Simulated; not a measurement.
# Hf2N: how settings move the results

The task, for Hf2N: see how the k-point mesh moves the results.

Computed with an electronic-structure code (DFT PBEsol, scalar-relativistic, plane waves, PAW, unless a step's input says otherwise).

3 further runs of the same task are left out: 2 for a known fault of the program, 1 set aside as unsound or not needed. Runs told in other sessions of the task aren't counted.

### 1 The structure to begin with

It takes space group P4_2/mnm (No. 136, tetragonal). The conventional cell has a = 5.313 Å, b = 5.313 Å, c = 3.242 Å, α = 90.00°, β = 90.00°, γ = 90.00°. Hf (site symmetry m2m) is surrounded by 3 N at 2.22 to 2.23 Å. Around N (site symmetry mmm) lie 6 Hf at 2.22 to 2.23 Å.

As a file:

```
CELL_PARAMETERS angstrom
5.31312 0.00000 0.00000
0.00000 5.31312 0.00000
0.00000 0.00000 3.24210
ATOMIC_POSITIONS crystal
Hf 0.29554 0.29554 0.00000
Hf 0.70446 0.70446 0.00000
Hf 0.79554 0.20446 0.50000
Hf 0.20446 0.79554 0.50000
N 0.00000 0.00000 0.00000
N 0.50000 0.50000 0.50000
```

The structure comes from the Materials Project (structure only); it is used as listed.

### 2 The base run, which the others are set against

input.yaml reads:

```yaml
crystal:
  lattice:
    - [5.31312402, 0.0, 0.0]
    - [0.0, 5.31312402, 0.0]
    - [0.0, 0.0, 3.24209839]
  atoms:
    - { symbol: Hf, position: [0.29553637, 0.29553637, 0.0] }
    - { symbol: Hf, position: [0.70446363, 0.70446363, 0.0] }
    - { symbol: Hf, position: [0.79553637, 0.20446363, 0.5] }
    - { symbol: Hf, position: [0.20446363, 0.79553637, 0.5] }
    - { symbol: "N", position: [0.0, 0.0, 0.0] }
    - { symbol: "N", position: [0.5, 0.5, 0.5] }
basis:
  ecutwfc: 420
kpoints:
  mp_grid: { grid: [8, 8, 12] }
hamiltonian:
  xc: pbesol
scf:
  occupations: { method: gaussian, width: 0.1 }
output:
  forces: true
  stress: true
  eigenvalues: true
  populations: true
```

It was run beforehand and gave: -10526.1809 eV/atom at zero smearing, pressure -2.27 GPa, largest force 0.004 eV/Å, no gap on the mesh, in 8 SCF cycles and 20 s.

### 3 K-point mesh: 1×1×1

Changes to input.yaml since step 2:

```diff
@@ -15,3 +15,3 @@
 kpoints:
-  mp_grid: { grid: [8, 8, 12] }
+  mp_grid: { grid: [1, 1, 1] }
 hamiltonian:
@@ -24,2 +24 @@
   eigenvalues: true
-  populations: true
```

Run with:

```console
$ dft run input.yaml --threads 1 --pin off --max-ram 2560MiB --backend cpu --events-out ev --progress --plain --runs-dir out
```

What it wrote (excerpt; [...] marks lines left out):

```text
Warning: RAYON_NUM_THREADS=1 ignored (pool sized by the plan → 1); use --threads N
[...]
Pseudopotentials: kind: paw
Pseudopotential: Hf, paw, valence charge 26, recommended cutoff 420 eV (normal), Hf.paw
Pseudopotential: N, paw, valence charge 5, recommended cutoff 420 eV (normal), N.paw
Functional definition: PBEsol
[...]
Crystal: 6 atoms, lattice volume = 91.522 Å³
Basis set: ecut = 420 eV, 1811 PW (Γ), exchange–correlation on 72×72×48 points (8 copies of the dense FFT grid, shifted against one another)
Bands: 69, of which v1, the nominal top of the filled ones, is band 57 counted from 1 (56 counted from 0)
Symmetry: 16 space group operations
Space group: P42/mnm (ITA 136), of the structure as read, at distance tolerance 4.5e-5 Å
k-points: 1
[...]
SCF iter   1: F=—  HF=-63152.909192 eV  |F-HF|=—  |Δ(HF+E_count)|=         —  Δρ=3.93e-2  dr2=8.10e-1  ethr=1.77e-3  ⟨swp⟩=5.0  Hψ=203  notcnv=0
[...]
SCF iter   9: F=-63152.754946 eV  HF=-63152.754946 eV  |F-HF|=5.64e-8  |Δ(HF+E_count)|=   1.58e-7  Δρ=7.33e-6  dr2=5.83e-8  ethr=8.77e-11  ⟨swp⟩=8.0  Hψ=331  notcnv=0
[...]
SCF converged after 9 iterations
Free energy (F): -63152.754946 eV
[...]
E sigma→0 (E₀):  -63152.680790 eV
Entropy (-TS):   -0.148312 eV (-24.719 meV/atom)
Fermi energy:    22.046917 eV
[...]
--- Forces (eV/Å), atoms counted from 1 ---
  atom   1  Hf    -0.54383016    -0.54383016    -0.00000000
  atom   2  Hf     0.54383016     0.54383016    -0.00000000
  atom   3  Hf    -0.54383016     0.54383016     0.00000000
  atom   4  Hf     0.54383016    -0.54383016    -0.00000000
  atom   5  N      0.00000000     0.00000000     0.00000000
  atom   6  N      0.00000000     0.00000000     0.00000000
[...]
--- Stress (GPa, compression-positive) ---
        6.596275       0.000000      -0.000000
        0.000000       6.596275       0.000000
       -0.000000       0.000000      12.566677
  P = ⅓ Tr σ = 8.5864 GPa (85.864 kbar)
--- Band table (eV) ---
[...]
```

Run time: 0.68 s. Hardware: 1 thread of Intel Xeon 6975P-C (Granite Rapids), shared host; peak memory 0.34 GiB.

Result: -10525.4468 eV/atom at zero smearing, pressure 8.59 GPa, largest force 0.769 eV/Å and no gap on the mesh.

### 4 K-point mesh: 1×1×2

Changes to input.yaml since step 3:

```diff
@@ -15,3 +15,3 @@
 kpoints:
-  mp_grid: { grid: [1, 1, 1] }
+  mp_grid: { grid: [1, 1, 2] }
 hamiltonian:
```

Run with:

```console
$ dft run input.yaml --threads 1 --pin off --max-ram 2560MiB --backend cpu --events-out ev --progress --plain --runs-dir out
```

What it wrote (excerpt; [...] marks lines left out):

```text
[...]
SCF converged after 8 iterations
Free energy (F): -63156.799840 eV
[...]
E sigma→0 (E₀):  -63156.789466 eV
Entropy (-TS):   -0.020747 eV (-3.458 meV/atom)
Fermi energy:    21.861253 eV
[...]
--- Forces (eV/Å), atoms counted from 1 ---
  atom   1  Hf     0.67682585     0.67682585    -0.00000000
  atom   2  Hf    -0.67682585    -0.67682585    -0.00000000
  atom   3  Hf     0.67682585    -0.67682585    -0.00000000
  atom   4  Hf    -0.67682585     0.67682585     0.00000000
  atom   5  N      0.00000000     0.00000000     0.00000000
  atom   6  N     -0.00000000     0.00000000     0.00000000
[...]
--- Stress (GPa, compression-positive) ---
        6.251638      -0.000000      -0.000000
       -0.000000       6.251638       0.000000
       -0.000000       0.000000     -11.181132
  P = ⅓ Tr σ = 0.4407 GPa (4.407 kbar)
--- Band table (eV) ---
[...]
```

Wall time 0.79 s (1 thread of Intel Xeon 6975P-C (Granite Rapids), shared host); peak memory 0.35 GiB.

This run gives -10526.1316 eV/atom at zero smearing, pressure 0.44 GPa, largest force 0.957 eV/Å and no gap on the mesh.

### 5 K-point mesh set to 2×2×4

Changes to input.yaml since step 4:

```diff
@@ -15,3 +15,3 @@
 kpoints:
-  mp_grid: { grid: [1, 1, 2] }
+  mp_grid: { grid: [2, 2, 4] }
 hamiltonian:
```

Run with:

```console
$ dft run input.yaml --threads 1 --pin off --max-ram 2560MiB --backend cpu --events-out ev --progress --plain --runs-dir out
```

What it wrote (excerpt; [...] marks lines left out):

```text
[...]
SCF converged after 7 iterations
Free energy (F): -63157.193750 eV
[...]
E sigma→0 (E₀):  -63157.172853 eV
Entropy (-TS):   -0.041796 eV (-6.966 meV/atom)
Fermi energy:    20.945611 eV
[...]
--- Forces (eV/Å), atoms counted from 1 ---
  atom   1  Hf    -0.10854516    -0.10854516     0.00000000
  atom   2  Hf     0.10854516     0.10854516    -0.00000000
  atom   3  Hf    -0.10854516     0.10854516    -0.00000000
  atom   4  Hf     0.10854516    -0.10854516     0.00000000
  atom   5  N      0.00000000     0.00000000     0.00000000
  atom   6  N     -0.00000000    -0.00000000    -0.00000000
[...]
--- Stress (GPa, compression-positive) ---
       -2.944218      -0.000000       0.000000
       -0.000000      -2.944218      -0.000000
        0.000000      -0.000000      -1.617875
  P = ⅓ Tr σ = -2.5021 GPa (-25.021 kbar)
--- Band table (eV; the first three rows and the last of 9) ---
[...]
```

It took 2 s on 1 thread of Intel Xeon 6975P-C (Granite Rapids), shared host; peak memory 0.42 GiB.

This run gives -10526.1955 eV/atom at zero smearing, pressure -2.50 GPa, largest force 0.154 eV/Å and no gap on the mesh.

### 6 K-point mesh: 4×4×4

Changes to input.yaml since step 5:

```diff
@@ -15,3 +15,3 @@
 kpoints:
-  mp_grid: { grid: [2, 2, 4] }
+  mp_grid: { grid: [4, 4, 4] }
 hamiltonian:
```

Run with:

```console
$ dft run input.yaml --threads 1 --pin off --max-ram 2560MiB --backend cpu --events-out ev --progress --plain --runs-dir out
```

What it wrote (excerpt; [...] marks lines left out):

```text
[...]
SCF converged after 8 iterations
Free energy (F): -63157.025743 eV
[...]
E sigma→0 (E₀):  -63157.010400 eV
Entropy (-TS):   -0.030686 eV (-5.114 meV/atom)
Fermi energy:    20.960997 eV
[...]
--- Forces (eV/Å), atoms counted from 1 ---
  atom   1  Hf     0.09550851     0.09550851    -0.00000000
  atom   2  Hf    -0.09550851    -0.09550851     0.00000000
  atom   3  Hf     0.09550851    -0.09550851    -0.00000000
  atom   4  Hf    -0.09550851     0.09550851     0.00000000
  atom   5  N      0.00000000     0.00000000     0.00000000
  atom   6  N     -0.00000000    -0.00000000    -0.00000000
[...]
--- Stress (GPa, compression-positive) ---
       -2.403245      -0.000000      -0.000000
       -0.000000      -2.403245       0.000000
       -0.000000       0.000000      -1.796839
  P = ⅓ Tr σ = -2.2011 GPa (-22.011 kbar)
--- Band table (eV; the first three rows and the last of 18) ---
[...]
```

Wall time 3.5 s (1 thread of Intel Xeon 6975P-C (Granite Rapids), shared host); peak memory 0.44 GiB.

Read-out: -10526.1684 eV/atom at zero smearing, pressure -2.20 GPa, largest force 0.135 eV/Å and no gap on the mesh.

### 7 K-point mesh: 4×4×6

Changes to input.yaml since step 6:

```diff
@@ -15,3 +15,3 @@
 kpoints:
-  mp_grid: { grid: [4, 4, 4] }
+  mp_grid: { grid: [4, 4, 6] }
 hamiltonian:
```

Run with:

```console
$ dft run input.yaml --threads 1 --pin off --max-ram 2560MiB --backend cpu --events-out ev --progress --plain --runs-dir out
```

What it wrote (excerpt; [...] marks lines left out):

```text
Warning: RAYON_NUM_THREADS=1 ignored (pool sized by the plan → 1); use --threads N
[...]
Pseudopotentials: kind: paw
Pseudopotential: Hf, paw, valence charge 26, recommended cutoff 420 eV (normal), Hf.paw
Pseudopotential: N, paw, valence charge 5, recommended cutoff 420 eV (normal), N.paw
Functional definition: PBEsol
[...]
Crystal: 6 atoms, lattice volume = 91.522 Å³
Basis set: ecut = 420 eV, 1811 PW (Γ), exchange–correlation on 72×72×48 points (8 copies of the dense FFT grid, shifted against one another)
Bands: 69, of which v1, the nominal top of the filled ones, is band 57 counted from 1 (56 counted from 0)
Symmetry: 16 space group operations
Space group: P42/mnm (ITA 136), of the structure as read, at distance tolerance 4.5e-5 Å
k-points: 24 of 96
[...]
SCF iter   1: F=—  HF=-63157.112076 eV  |F-HF|=—  |Δ(HF+E_count)|=         —  Δρ=6.33e-3  dr2=1.74e-2  ethr=1.77e-3  ⟨swp⟩=4.5  Hψ=4793  notcnv=0  defer=29
[...]
SCF iter   7: F=-63157.110495 eV  HF=-63157.110495 eV  |F-HF|=6.67e-8  |Δ(HF+E_count)|=   1.63e-7  Δρ=8.52e-6  dr2=8.98e-8  ethr=8.77e-11  ⟨swp⟩=9.2  Hψ=8351  notcnv=0
[...]
SCF converged after 7 iterations
Free energy (F): -63157.110495 eV
[...]
E sigma→0 (E₀):  -63157.105184 eV
Entropy (-TS):   -0.010622 eV (-1.770 meV/atom)
Fermi energy:    20.868027 eV
[...]
--- Forces (eV/Å), atoms counted from 1 ---
  atom   1  Hf    -0.05352559    -0.05352559    -0.00000000
  atom   2  Hf     0.05352559     0.05352559     0.00000000
  atom   3  Hf    -0.05352559     0.05352559     0.00000000
  atom   4  Hf     0.05352559    -0.05352559    -0.00000000
  atom   5  N      0.00000000     0.00000000     0.00000000
  atom   6  N     -0.00000000     0.00000000    -0.00000000
[...]
--- Stress (GPa, compression-positive) ---
       -2.031662      -0.000000      -0.000000
       -0.000000      -2.031662      -0.000000
       -0.000000      -0.000000      -2.864419
  P = ⅓ Tr σ = -2.3092 GPa (-23.092 kbar)
--- Band table (eV; the first three rows and the last of 24) ---
[...]
```

Wall time 4 s (1 thread of Intel Xeon 6975P-C (Granite Rapids), shared host); peak memory 0.46 GiB.

Read-out: -10526.1842 eV/atom at zero smearing, pressure -2.31 GPa, largest force 0.076 eV/Å and no gap on the mesh.

### 8 K-point mesh: 4×4×8

Changes to input.yaml since step 7:

```diff
@@ -15,3 +15,3 @@
 kpoints:
-  mp_grid: { grid: [4, 4, 6] }
+  mp_grid: { grid: [4, 4, 8] }
 hamiltonian:
```

Run with:

```console
$ dft run input.yaml --threads 1 --pin off --max-ram 2560MiB --backend cpu --events-out ev --progress --plain --runs-dir out
```

What it wrote (excerpt; [...] marks lines left out):

```text
Warning: RAYON_NUM_THREADS=1 ignored (pool sized by the plan → 1); use --threads N
[...]
Pseudopotentials: kind: paw
Pseudopotential: Hf, paw, valence charge 26, recommended cutoff 420 eV (normal), Hf.paw
Pseudopotential: N, paw, valence charge 5, recommended cutoff 420 eV (normal), N.paw
Functional definition: PBEsol
[...]
Crystal: 6 atoms, lattice volume = 91.522 Å³
Basis set: ecut = 420 eV, 1811 PW (Γ), exchange–correlation on 72×72×48 points (8 copies of the dense FFT grid, shifted against one another)
Bands: 69, of which v1, the nominal top of the filled ones, is band 57 counted from 1 (56 counted from 0)
Symmetry: 16 space group operations
Space group: P42/mnm (ITA 136), of the structure as read, at distance tolerance 4.5e-5 Å
k-points: 30 of 128
[...]
SCF iter   1: F=—  HF=-63157.066057 eV  |F-HF|=—  |Δ(HF+E_count)|=         —  Δρ=6.60e-3  dr2=1.97e-2  ethr=1.77e-3  ⟨swp⟩=4.5  Hψ=5989  notcnv=0  defer=37
[...]
SCF iter   7: F=-63157.064171 eV  HF=-63157.064171 eV  |F-HF|=3.92e-8  |Δ(HF+E_count)|=   2.82e-8  Δρ=5.76e-6  dr2=4.60e-8  ethr=8.77e-11  ⟨swp⟩=10.3  Hψ=9411  notcnv=0
[...]
SCF converged after 7 iterations
Free energy (F): -63157.064171 eV
[...]
E sigma→0 (E₀):  -63157.055317 eV
Entropy (-TS):   -0.017707 eV (-2.951 meV/atom)
Fermi energy:    20.933758 eV
[...]
--- Forces (eV/Å), atoms counted from 1 ---
  atom   1  Hf     0.04699656     0.04699656    -0.00000000
  atom   2  Hf    -0.04699656    -0.04699656     0.00000000
  atom   3  Hf     0.04699656    -0.04699656     0.00000000
  atom   4  Hf    -0.04699656     0.04699656    -0.00000000
  atom   5  N      0.00000000     0.00000000     0.00000000
  atom   6  N     -0.00000000     0.00000000    -0.00000000
[...]
--- Stress (GPa, compression-positive) ---
       -2.054027      -0.000000       0.000000
       -0.000000      -2.054027       0.000000
        0.000000       0.000000      -2.574471
  P = ⅓ Tr σ = -2.2275 GPa (-22.275 kbar)
--- Band table (eV; the first three rows and the last of 30) ---
[...]
```

Wall time 4.7 s (1 thread of Intel Xeon 6975P-C (Granite Rapids), shared host); peak memory 0.48 GiB.

Result: -10526.1759 eV/atom at zero smearing, pressure -2.23 GPa, largest force 0.066 eV/Å and no gap on the mesh.

### 9 K-point mesh set to 6×6×8

Changes to input.yaml since step 8:

```diff
@@ -15,3 +15,3 @@
 kpoints:
-  mp_grid: { grid: [4, 4, 8] }
+  mp_grid: { grid: [6, 6, 8] }
 hamiltonian:
```

Run with:

```console
$ dft run input.yaml --threads 1 --pin off --max-ram 2560MiB --backend cpu --events-out ev --progress --plain --runs-dir out
```

What it wrote (excerpt; [...] marks lines left out):

```text
Warning: RAYON_NUM_THREADS=1 ignored (pool sized by the plan → 1); use --threads N
[...]
Pseudopotentials: kind: paw
Pseudopotential: Hf, paw, valence charge 26, recommended cutoff 420 eV (normal), Hf.paw
Pseudopotential: N, paw, valence charge 5, recommended cutoff 420 eV (normal), N.paw
Functional definition: PBEsol
[...]
Crystal: 6 atoms, lattice volume = 91.522 Å³
Basis set: ecut = 420 eV, 1811 PW (Γ), exchange–correlation on 72×72×48 points (8 copies of the dense FFT grid, shifted against one another)
Bands: 69, of which v1, the nominal top of the filled ones, is band 57 counted from 1 (56 counted from 0)
Symmetry: 16 space group operations
Space group: P42/mnm (ITA 136), of the structure as read, at distance tolerance 4.5e-5 Å
k-points: 50 of 288
[...]
SCF iter   1: F=—  HF=-63157.072303 eV  |F-HF|=—  |Δ(HF+E_count)|=         —  Δρ=6.36e-3  dr2=1.81e-2  ethr=1.77e-3  ⟨swp⟩=4.5  Hψ=10024  notcnv=0  defer=63
[...]
SCF iter   8: F=-63157.070510 eV  HF=-63157.070510 eV  |F-HF|=1.27e-8  |Δ(HF+E_count)|=   5.98e-8  Δρ=3.56e-6  dr2=1.67e-8  ethr=8.77e-11  ⟨swp⟩=9.6  Hψ=15190  notcnv=0
[...]
SCF converged after 8 iterations
Free energy (F): -63157.070510 eV
[...]
E sigma→0 (E₀):  -63157.061769 eV
Entropy (-TS):   -0.017483 eV (-2.914 meV/atom)
Fermi energy:    20.975241 eV
[...]
--- Forces (eV/Å), atoms counted from 1 ---
  atom   1  Hf    -0.01162545    -0.01162545    -0.00000000
  atom   2  Hf     0.01162545     0.01162545     0.00000000
  atom   3  Hf    -0.01162545     0.01162545     0.00000000
  atom   4  Hf     0.01162545    -0.01162545    -0.00000000
  atom   5  N      0.00000000     0.00000000     0.00000000
  atom   6  N     -0.00000000     0.00000000    -0.00000000
[...]
--- Stress (GPa, compression-positive) ---
       -2.352904      -0.000000      -0.000000
       -0.000000      -2.352904      -0.000000
       -0.000000      -0.000000      -2.138440
  P = ⅓ Tr σ = -2.2814 GPa (-22.814 kbar)
--- Band table (eV; the first three rows and the last of 50) ---
[...]
```

It took 8.2 s on 1 thread of Intel Xeon 6975P-C (Granite Rapids), shared host; peak memory 0.56 GiB.

Read-out: -10526.1770 eV/atom at zero smearing, pressure -2.28 GPa, largest force 0.016 eV/Å and no gap on the mesh.

### 10 K-point mesh set to 6×6×10

Changes to input.yaml since step 9:

```diff
@@ -15,3 +15,3 @@
 kpoints:
-  mp_grid: { grid: [6, 6, 8] }
+  mp_grid: { grid: [6, 6, 10] }
 hamiltonian:
```

Run with:

```console
$ dft run input.yaml --threads 1 --pin off --max-ram 2560MiB --backend cpu --events-out ev --progress --plain --runs-dir out
```

What it wrote (excerpt; [...] marks lines left out):

```text
Warning: RAYON_NUM_THREADS=1 ignored (pool sized by the plan → 1); use --threads N
[...]
Pseudopotentials: kind: paw
Pseudopotential: Hf, paw, valence charge 26, recommended cutoff 420 eV (normal), Hf.paw
Pseudopotential: N, paw, valence charge 5, recommended cutoff 420 eV (normal), N.paw
Functional definition: PBEsol
[...]
Crystal: 6 atoms, lattice volume = 91.522 Å³
Basis set: ecut = 420 eV, 1811 PW (Γ), exchange–correlation on 72×72×48 points (8 copies of the dense FFT grid, shifted against one another)
Bands: 69, of which v1, the nominal top of the filled ones, is band 57 counted from 1 (56 counted from 0)
Symmetry: 16 space group operations
Space group: P42/mnm (ITA 136), of the structure as read, at distance tolerance 4.5e-5 Å
k-points: 60 of 360
[...]
SCF iter   1: F=—  HF=-63157.096571 eV  |F-HF|=—  |Δ(HF+E_count)|=         —  Δρ=6.46e-3  dr2=1.86e-2  ethr=1.77e-3  ⟨swp⟩=4.5  Hψ=12023  notcnv=0  defer=76
[...]
SCF iter   8: F=-63157.094716 eV  HF=-63157.094716 eV  |F-HF|=1.39e-8  |Δ(HF+E_count)|=   7.06e-8  Δρ=3.89e-6  dr2=1.81e-8  ethr=8.77e-11  ⟨swp⟩=9.5  Hψ=18498  notcnv=0
[...]
SCF converged after 8 iterations
Free energy (F): -63157.094716 eV
[...]
E sigma→0 (E₀):  -63157.089875 eV
Entropy (-TS):   -0.009683 eV (-1.614 meV/atom)
Fermi energy:    20.974963 eV
[...]
--- Forces (eV/Å), atoms counted from 1 ---
  atom   1  Hf     0.00863730     0.00863730    -0.00000000
  atom   2  Hf    -0.00863730    -0.00863730     0.00000000
  atom   3  Hf     0.00863730    -0.00863730     0.00000000
  atom   4  Hf    -0.00863730     0.00863730    -0.00000000
  atom   5  N      0.00000000    -0.00000000     0.00000000
  atom   6  N     -0.00000000    -0.00000000    -0.00000000
[...]
--- Stress (GPa, compression-positive) ---
       -2.042919      -0.000000       0.000000
       -0.000000      -2.042919      -0.000000
        0.000000      -0.000000      -2.713433
  P = ⅓ Tr σ = -2.2664 GPa (-22.664 kbar)
--- Band table (eV; the first three rows and the last of 60) ---
[...]
```

It took 9.8 s on 1 thread of Intel Xeon 6975P-C (Granite Rapids), shared host; peak memory 0.58 GiB.

This run gives -10526.1816 eV/atom at zero smearing, pressure -2.27 GPa, largest force 0.012 eV/Å and no gap on the mesh.

### 11 K-point mesh set to 10×10×14

Changes to input.yaml since step 10:

```diff
@@ -15,3 +15,3 @@
 kpoints:
-  mp_grid: { grid: [6, 6, 10] }
+  mp_grid: { grid: [10, 10, 14] }
 hamiltonian:
```

Run with:

```console
$ dft run input.yaml --threads 1 --pin off --max-ram 2560MiB --backend cpu --events-out ev --progress --plain --runs-dir out
```

What it wrote (excerpt; [...] marks lines left out):

```text
Warning: RAYON_NUM_THREADS=1 ignored (pool sized by the plan → 1); use --threads N
[...]
Pseudopotentials: kind: paw
Pseudopotential: Hf, paw, valence charge 26, recommended cutoff 420 eV (normal), Hf.paw
Pseudopotential: N, paw, valence charge 5, recommended cutoff 420 eV (normal), N.paw
Functional definition: PBEsol
[...]
Crystal: 6 atoms, lattice volume = 91.522 Å³
Basis set: ecut = 420 eV, 1811 PW (Γ), exchange–correlation on 72×72×48 points (8 copies of the dense FFT grid, shifted against one another)
Bands: 69, of which v1, the nominal top of the filled ones, is band 57 counted from 1 (56 counted from 0)
Symmetry: 16 space group operations
Space group: P42/mnm (ITA 136), of the structure as read, at distance tolerance 4.5e-5 Å
k-points: 168 of 1400
[...]
SCF iter   1: F=—  HF=-63157.091929 eV  |F-HF|=—  |Δ(HF+E_count)|=         —  Δρ=6.43e-3  dr2=1.83e-2  ethr=1.77e-3  ⟨swp⟩=4.5  Hψ=33651  notcnv=0  defer=213
[...]
SCF iter   8: F=-63157.090150 eV  HF=-63157.090150 eV  |F-HF|=1.33e-8  |Δ(HF+E_count)|=   5.93e-8  Δρ=3.64e-6  dr2=1.72e-8  ethr=8.77e-11  ⟨swp⟩=9.5  Hψ=51372  notcnv=0
[...]
SCF converged after 8 iterations
Free energy (F): -63157.090150 eV
[...]
E sigma→0 (E₀):  -63157.083484 eV
Entropy (-TS):   -0.013332 eV (-2.222 meV/atom)
Fermi energy:    20.937702 eV
[...]
--- Forces (eV/Å), atoms counted from 1 ---
  atom   1  Hf    -0.00543203    -0.00543203    -0.00000000
  atom   2  Hf     0.00543203     0.00543203     0.00000000
  atom   3  Hf    -0.00543203     0.00543203     0.00000000
  atom   4  Hf     0.00543203    -0.00543203    -0.00000000
  atom   5  N      0.00000000     0.00000000     0.00000000
  atom   6  N     -0.00000000    -0.00000000    -0.00000000
[...]
--- Stress (GPa, compression-positive) ---
       -2.108435      -0.000000      -0.000000
       -0.000000      -2.108435      -0.000000
       -0.000000      -0.000000      -2.620408
  P = ⅓ Tr σ = -2.2791 GPa (-22.791 kbar)
--- Band table (eV; the first three rows and the last of 168) ---
[...]
```

It took 27 s on 1 thread of Intel Xeon 6975P-C (Granite Rapids), shared host; peak memory 0.93 GiB.

Read-out: -10526.1806 eV/atom at zero smearing, pressure -2.28 GPa, largest force 0.008 eV/Å and no gap on the mesh.

[end of part 1 of 2]
